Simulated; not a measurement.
# BP: stress in a strained cell

Aim: deform BP (equal xx and yy strain of -2 %) and compute stress, forces and field gradients with LAPW, PAW and all-electron datasets made for the crystal.

Program: an electronic-structure code. Level of theory: DFT LDA, scalar-relativistic. These are calculated values, not measurements.

## 1. The starting structure

It takes space group F-43m (No. 216, cubic). The conventional cell has a = 4.538 Å, b = 4.538 Å, c = 4.538 Å, α = 90.00°, β = 90.00°, γ = 90.00°. B (site symmetry -43m) is surrounded by 4 P at 1.97 Å. P (site symmetry -43m) is surrounded by 4 B at 1.97 Å.

As a file:

```xyz
2
Lattice="0.0000 2.2690 2.2690 2.2690 0.0000 2.2690 2.2690 2.2690 0.0000" Properties=species:S:1:pos:R:3 pbc="T T T"
B     0.0000    0.0000    0.0000
P     3.4035    3.4035    3.4035
```

Atoms are numbered in the order of the input: B1, P2.

## 2. After the deformation

Space group F-43m before, I-4m2 after.

## 3. All-electron LAPW

Input file input.yaml:

```yaml
crystal:
  lattice:
    - [0.0, 2.22362, 2.269]
    - [2.22362, 0.0, 2.269]
    - [2.22362, 2.22362, 0.0]
  atoms:
    - { symbol: B, position: [0.0, 0.0, 0.0] }
    - { symbol: P, position: [0.75, 0.75, 0.75] }
kpoints:
  mp_grid: { grid: [12, 12, 12] }
  band_path:
    path:
      - [0.0, 0.0, 0.0]
      - [0.5, 0.0, 0.5]
      - [0.75, 0.25, 0.5]
      - [0.5, 0.5, 0.5]
      - [0.0, 0.0, 0.0]
      - [0.5, 0.5, 0.0]
      - [0.62995, 0.62995, 0.2599]
      - [0.37005, 0.37005, 0.7401]
      - [0.0, 0.0, 0.0]
    npoints: 5
scf:
  occupations: { method: fermi_dirac, width: 0.08 }
hamiltonian:
  xc: lda
  pseudopotentials: { kind: all_electron, lapw: { basis_error: 0.0005 } }
output:
  forces: true
  stress: true
  eigenvalues: true
```

Command:

```sh
$ dft run input.yaml --threads 1 --pin off --max-ram 3072MiB --backend cpu --events-out ev --progress --plain --runs-dir out
```

Log (excerpt; [...] marks lines left out):

```text
LAPW: plane waves up to 9.198 Å⁻¹, error target 5.0e-4 eV per atom; small_component_spin mean_spin; B in spheres of 0.895 Å, 5 of its electrons in bands, Dirac shells []; P in spheres of 1.044 Å, 13 of its electrons in bands, Dirac shells []
[...]
Pseudopotentials: kind: all_electron
Pseudopotential: B, LAPW, valence charge 5, Koelling and Harmon's equation, gaussian nucleus
Pseudopotential: P, LAPW, valence charge 13, Koelling and Harmon's equation, gaussian nucleus
Functional definition: SPW92
[...]
Crystal: 2 atoms, lattice volume = 22.438 Å³
Basis set: ecut = 322.3066743077088 eV, 291 PW (Γ), exchange–correlation at level 2
Bands: 13, of which v1, the nominal top of the filled ones, is band 9 counted from 1 (8 counted from 0)
Symmetry: 8 space group operations
Space group: I-4m2 (ITA 119), of the structure as read, at distance tolerance 2.8e-5 Å
k-points: 163 of 1728 (time reversal used)
[...]
SCF iter   1: F=—  HF=-9951.201114 eV  |F-HF|=—  |Δ(HF+E_count)|=         —  Δρ=9.48e-2  dr2=2.26e0  ethr=1.25e-2  ⟨swp⟩=2.0  Hψ=15765  notcnv=0
[...]
the basis was enlarged: its passes take 2.0 MiB over the memory plan, 1 of 1 planned eigensolver slots
[...]
SCF iter   6: F=-9950.317683 eV  HF=-9950.317683 eV  |F-HF|=6.95e-10  |Δ(HF+E_count)|=   5.75e-8  Δρ=9.44e-6  dr2=9.28e-9  ethr=1.26e-8  ⟨swp⟩=2.5  Hψ=5303  notcnv=0
[...]
NSCF: frozen V_eff on 41 k-points
SCF converged after 6 iterations
Free energy (F): -9950.317683 eV
[...]
E sigma→0 (E₀):  -9950.317676 eV
Entropy (-TS):   -0.000015 eV (-0.007 meV/atom)
Fermi energy:    11.130522 eV
[...]
--- Forces (eV/Å), atoms counted from 1 ---
  atom   1  B     -0.00000000     0.00000000     0.00000000
  atom   2  P      0.00000000    -0.00000000     0.00000000
[...]
--- Stress (GPa, compression-positive) ---
        3.455163       0.000000      -0.000000
        0.000000       3.455163       0.000000
       -0.000000       0.000000      -2.280522
  P = ⅓ Tr σ = 1.5433 GPa (15.433 kbar)
--- Band table (eV; the first three rows and the last of 163) ---
  k-point 0: bands = ["-160.0173", "-156.7334", "-108.0737", "-108.0737", "-108.0718", "-5.1648", "10.4538", "10.6594", "10.6594", "13.9996", "13.9996", "14.1087", "18.5595"]
[...]
```

It took 12 s on 1 thread of Intel Xeon 6975P-C (Granite Rapids), shared host; peak memory 0.4 GiB.

In short: pressure 1.54 GPa; gap 0.98 eV, indirect from Γ to Γ–X.

## 4. PAW on the default files

Input file input.yaml:

```yaml
crystal:
  lattice:
    - [0.0, 2.22362, 2.269]
    - [2.22362, 0.0, 2.269]
    - [2.22362, 2.22362, 0.0]
  atoms:
    - { symbol: B, position: [0.0, 0.0, 0.0] }
    - { symbol: P, position: [0.75, 0.75, 0.75] }
kpoints:
  mp_grid: { grid: [12, 12, 12] }
scf:
  occupations: { method: fermi_dirac, width: 0.08 }
hamiltonian:
  xc: lda
  pseudopotentials: { kind: paw }
output:
  forces: true
  stress: true
  eigenvalues: true
  efg: { contact_densities: true }
  write_density: true
  write_potential: true
  elf: true
  volumetric_format: npy
```

Command:

```sh
$ dft run input.yaml --threads 1 --pin off --max-ram 3072MiB --backend cpu --events-out ev --progress --plain --runs-dir out
```

Log (excerpt; [...] marks lines left out):

```text
[...]
Pseudopotentials: kind: paw
Pseudopotential: B, paw, valence charge 3, recommended cutoff 420 eV (normal)
Pseudopotential: P, paw, valence charge 5, recommended cutoff 420 eV (normal)
Functional definition: SPW92
[...]
Crystal: 2 atoms, lattice volume = 22.438 Å³
Basis set: ecut = 420 eV, 427 PW (Γ)
Bands: 8, of which v1, the nominal top of the filled ones, is band 4 counted from 1 (3 counted from 0)
Symmetry: 8 space group operations
Space group: I-4m2 (ITA 119), of the structure as read, at distance tolerance 2.8e-5 Å
k-points: 163 of 1728 (time reversal used)
[...]
SCF iter   1: F=—  HF=-876.632680 eV  |F-HF|=—  |Δ(HF+E_count)|=         —  Δρ=5.43e-3  dr2=5.05e-3  ethr=1.77e-3  ⟨swp⟩=6.2  Hψ=12077  notcnv=0
[...]
SCF iter   6: F=-876.631623 eV  HF=-876.631623 eV  |F-HF|=4.94e-8  |Δ(HF+E_count)|=   3.43e-7  Δρ=1.71e-5  dr2=7.12e-8  ethr=1.25e-9  ⟨swp⟩=8.2  Hψ=10104  notcnv=0
[...]
Entropy (-TS):   -0.000015 eV (-0.007 meV/atom)
Fermi energy:    10.151347 eV
[...]
--- Forces (eV/Å), atoms counted from 1 ---
  atom   1  B     -0.00000000    -0.00000000    -0.00000000
  atom   2  P      0.00000000     0.00000000     0.00000000
[...]
--- Stress (GPa, compression-positive) ---
        3.476444       0.000000       0.000000
        0.000000       3.476444       0.000000
        0.000000       0.000000      -2.256094
  P = ⅓ Tr σ = 1.5656 GPa (15.656 kbar)
--- PAW observables at the nuclei: V_zz in 10²¹ V/m², potentials from the cell's mean, atoms counted from 1 ---
  atom   1  B  V_zz =    +0.027919   η = 0.0000   by run symmetry: allowed
            electrostatic potential = -326.950045 V   contact ρ = 475.359613 e/Å³
  atom   2  P  V_zz =    +0.102668   η = 0.0000   by run symmetry: allowed
            electrostatic potential = -1496.499238 V   contact ρ = 15875.367270 e/Å³
--- Band table (eV; the first three rows and the last of 163) ---
  k-point 0: bands = ["-6.1438", "9.4756", "9.6815", "9.6815", "13.0199", "13.0199", "13.1290", "17.5789"]
[...]
```

It took 2.9 s on 1 thread of Intel Xeon 6975P-C (Granite Rapids), shared host; peak memory 0.42 GiB.

Result: pressure 1.57 GPa; gap on the k mesh 0.98 eV; Vzz B1 0.03 (η = 0.00), P2 0.10 (η = 0.00) (10²¹ V/m²).

The fields are shown in the conventional cell of this run's space group, carried over from its grid by interpolation.

Density in a lattice plane of the grid's cell (edges 3.14 and 4.54 Å, at 0.000 of the third edge), which holds B and P.

Ten even steps from ' ' (0.04 e/Å³) to '@' (0.96 e/Å³):
```
==**%%%%##****++++++****##%%%%**
####%%@@@@@@%%##**##%%@@@@@@%%##
****##%%@@@@%%**==**%%@@@@%%##**
====++##%%@@**::..::**@@%%##++==
::::--++####==..  ..==####++--::
....::--++**==::..::==**++--::..
  ....::==++++++==++++++==::....
      ..::==++******++==::..    
      ....::====++====::....    
        ....::::::::::....      
            ..........          
                                
                                
......                      ....
::::....                  ....::
==----::..              ..::----
**++==--....          ....--==++
##**++==::....      ....::==++**
==++**++==::::......::::==++**++
::==####++==----::----==++####==
```
Columns run along the first of these edges and rows up along the second, over one cell in 16 and 20 even steps from the bottom left corner. Atoms in the plane (fractional): B at (0.00, 0.00), P at (0.50, 0.75).

ELF in the same plane.

Ten even steps from '0' (0.00) to '9' (0.95):
```
0158998777899851
2489999767999984
5789998424899987
6689984000589986
4578861000168875
2356641000146653
1134553222355431
0013456666654310
0002356676653200
0001234555432100
0000012232210000
0000000111000000
1110000000000011
2221000000000122
4432100000001234
6553210000012355
5554321000123455
2334432111234433
0024554333455420
0026777656777620
```
Columns run along the first of these edges and rows up along the second, over one cell in 16 and 20 even steps from the bottom left corner. Atoms in the plane (fractional): B at (0.00, 0.00), P at (0.50, 0.75).

Both are smooth fields of the valence electrons: close to the nuclei they are not physical.

The highest ELF values outside the cores: 0.95 on the P–B line, 0.9 Å from P.

## 5. All-electron PAW on datasets made for the crystal

input.yaml, as its differences from that of step 4:

```diff
@@ -14,3 +14,3 @@
   xc: lda
-  pseudopotentials: { kind: paw }
+  pseudopotentials: { kind: all_electron, datasets: crystal }
 output:
@@ -20,5 +20 @@
   efg: { contact_densities: true }
-  write_density: true
-  write_potential: true
-  elf: true
-  volumetric_format: npy
```

Command:

```sh
$ dft run input.yaml --threads 1 --pin off --max-ram 3072MiB --backend cpu --events-out ev --progress --plain --runs-dir out
```

Log (excerpt; [...] marks lines left out):

```text
[...]
Pseudopotentials: kind: all_electron
Pseudopotential: B, paw, valence charge 3, recommended cutoff 300 eV (normal), Koelling and Harmon's equation, gaussian nucleus
Pseudopotential: P, paw, valence charge 13, recommended cutoff 300 eV (normal), Koelling and Harmon's equation, gaussian nucleus
Functional definition: SPW92
[...]
Crystal: 2 atoms, lattice volume = 22.438 Å³
Basis set: ecut = 300 eV, 267 PW (Γ)
Bands: 8, of which v1, the nominal top of the filled ones, is band 4 counted from 1 (3 counted from 0)
Symmetry: 8 space group operations
Space group: I-4m2 (ITA 119), of the structure as read, at distance tolerance 2.8e-5 Å
k-points: 163 of 1728 (time reversal used)
[...]
SCF iter   1: F=—  HF=-9950.951748 eV  |F-HF|=—  |Δ(HF+E_count)|=         —  Δρ=1.00e-1  dr2=2.43e0  ethr=2.76e-2  ⟨swp⟩=2.1  Hψ=7774  notcnv=0
[...]
--- Forces (eV/Å), atoms counted from 1 ---
  atom   1  B     -0.00000000     0.00000000     0.00000000
  atom   2  P      0.00000000     0.00000000    -0.00000000
[...]
--- Stress (GPa, compression-positive) ---
        3.451670      -0.000000       0.000000
        0.000000       3.451670       0.000000
       -0.000000       0.000000      -2.284330
  P = ⅓ Tr σ = 1.5397 GPa (15.397 kbar)
  It holds what live shells' own plane waves past their cutoff add
--- PAW observables at the nuclei: V_zz in 10²¹ V/m², potentials from the cell's mean, atoms counted from 1 ---
  atom   1  B  V_zz =    +0.024969   η = 0.0000   by run symmetry: allowed
            electrostatic potential = -324.945090 V   contact ρ = 475.390553 e/Å³
  atom   2  P  V_zz =    +0.101448   η = 0.0000   by run symmetry: allowed
            electrostatic potential = -1493.166814 V   contact ρ = 15888.061462 e/Å³
--- Band table (eV; the first three rows and the last of 163) ---
  k-point 0: bands = ["-5.1647", "10.4537", "10.6594", "10.6594", "13.9996", "13.9996"]
[...]
```

Run time: 6 s. Hardware: 1 thread of Intel Xeon 6975P-C (Granite Rapids), shared host; peak memory 0.49 GiB.

Result: pressure 1.54 GPa; gap on the k mesh 0.98 eV; Vzz B1 0.02 (η = 0.00), P2 0.10 (η = 0.00) (10²¹ V/m²).

## 6. Side by side

Stress (GPa, compression positive):

| method | xx | yy | zz | yz | xz | xy |
| --- | --- | --- | --- | --- | --- | --- |
| LAPW | 3.46 | 3.46 | -2.28 | 0.00 | 0.00 | 0.00 |
| PAW | 3.48 | 3.48 | -2.26 | 0.00 | 0.00 | 0.00 |
| crystal datasets | 3.45 | 3.45 | -2.28 | 0.00 | 0.00 | 0.00 |

| method | pressure (GPa) | gap on the k mesh (eV) | Vzz B1 (10²¹ V/m²) | Vzz P2 (10²¹ V/m²) | SCF cycles, all passes |
| --- | --- | --- | --- | --- | --- |
| LAPW | 1.54 | 0.98 | – | – | 6 |
| PAW | 1.57 | 0.98 | 0.03 | 0.10 | 6 |
| crystal datasets | 1.54 | 0.98 | 0.02 | 0.10 | 7 |

## 7. Summary of results

| quantity | value |
| --- | --- |
| pressure | LAPW 1.54, PAW 1.57, crystal datasets 1.54 GPa |
| largest shear or deviatoric stress (LAPW) | 3.82 GPa |

What this shows: The largest part of the stress beyond the pressure is 3.82 GPa in size, in the zz component; the atoms are carried along and not relaxed. No run of the undeformed cell stands beside it, so the pressure holds what the given cell had before the change. PAW: stress within 0.02 GPa of LAPW. Crystal datasets: stress within 0.01 GPa of LAPW.
